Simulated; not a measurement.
LiRh:

```xyz
2
Lattice="2.6523 0.0000 0.0000 -1.3262 2.2970 0.0000 0.0000 0.0000 4.3266" Properties=species:S:1:pos:R:3 pbc="T T T"
Rh    1.3262    0.7657    0.0000
Li    0.0000    0.0000    2.1633
```

The cell comes from a database or a generator and needn't be the stable form of this composition.

| Quantity | Value |
| --- | --- |
| Program | unnamed code |
| Task | single point |
| Functional | PBEsol |
| Potentials or basis | all-electron LAPW, scalar-relativistic |
| Cutoff | 285 eV (chosen from the basis error) |
| Basis error allowed | 0.001 eV/atom |
| k mesh | 11 × 11 × 6 |
| Occupations | fermi-dirac, width 0.05 eV |
| Spin | no spin polarisation |

On this cell: pressure -2.8 GPa; largest force under 0.003 eV/Å; band gap on the k mesh none (metal or under the smearing width).

The same run follows on a disturbed copy (atoms moved at random, drawn with an rms of 0.05 Å):

```
Rh Li
1.0
     2.65230    0.00000    0.00000
    -1.32615    2.29696    0.00000
     0.00000    0.00000    4.32660
Rh Li
1 1
Direct
  0.69201 0.34580 0.99938
  0.00040 0.99424 0.49168
```

Problem. What changes?

Solution. The energy (extrapolated to zero smearing) moves by +1.9 meV/atom; pressure -2.7 GPa; largest force 0.150 eV/Å; band gap on the k mesh none (metal or under the smearing width).

Forces in eV/Å, atoms in the order of the input:
```
Rh  -0.030 -0.033 -0.144
Li   0.030  0.033  0.144
```

Stress tensor (GPa, compression positive):
```
-4.19 -0.37  0.03
-0.37 -3.49  0.04
 0.03  0.04 -0.54
```

Run times: of two timed runs behind this (PBEsol single point; inputs of 2 atoms), the shorter needed 22 s of wall time and the longer 1.9 min, on one thread of AMD EPYC 7R43 (Zen 3). Launch command: `dft run input.yaml --threads 1 --pin off --max-ram 3072MiB --backend cpu --events-out ev --progress --plain --runs-dir out`. The hosts were shared, and the program was a development build.
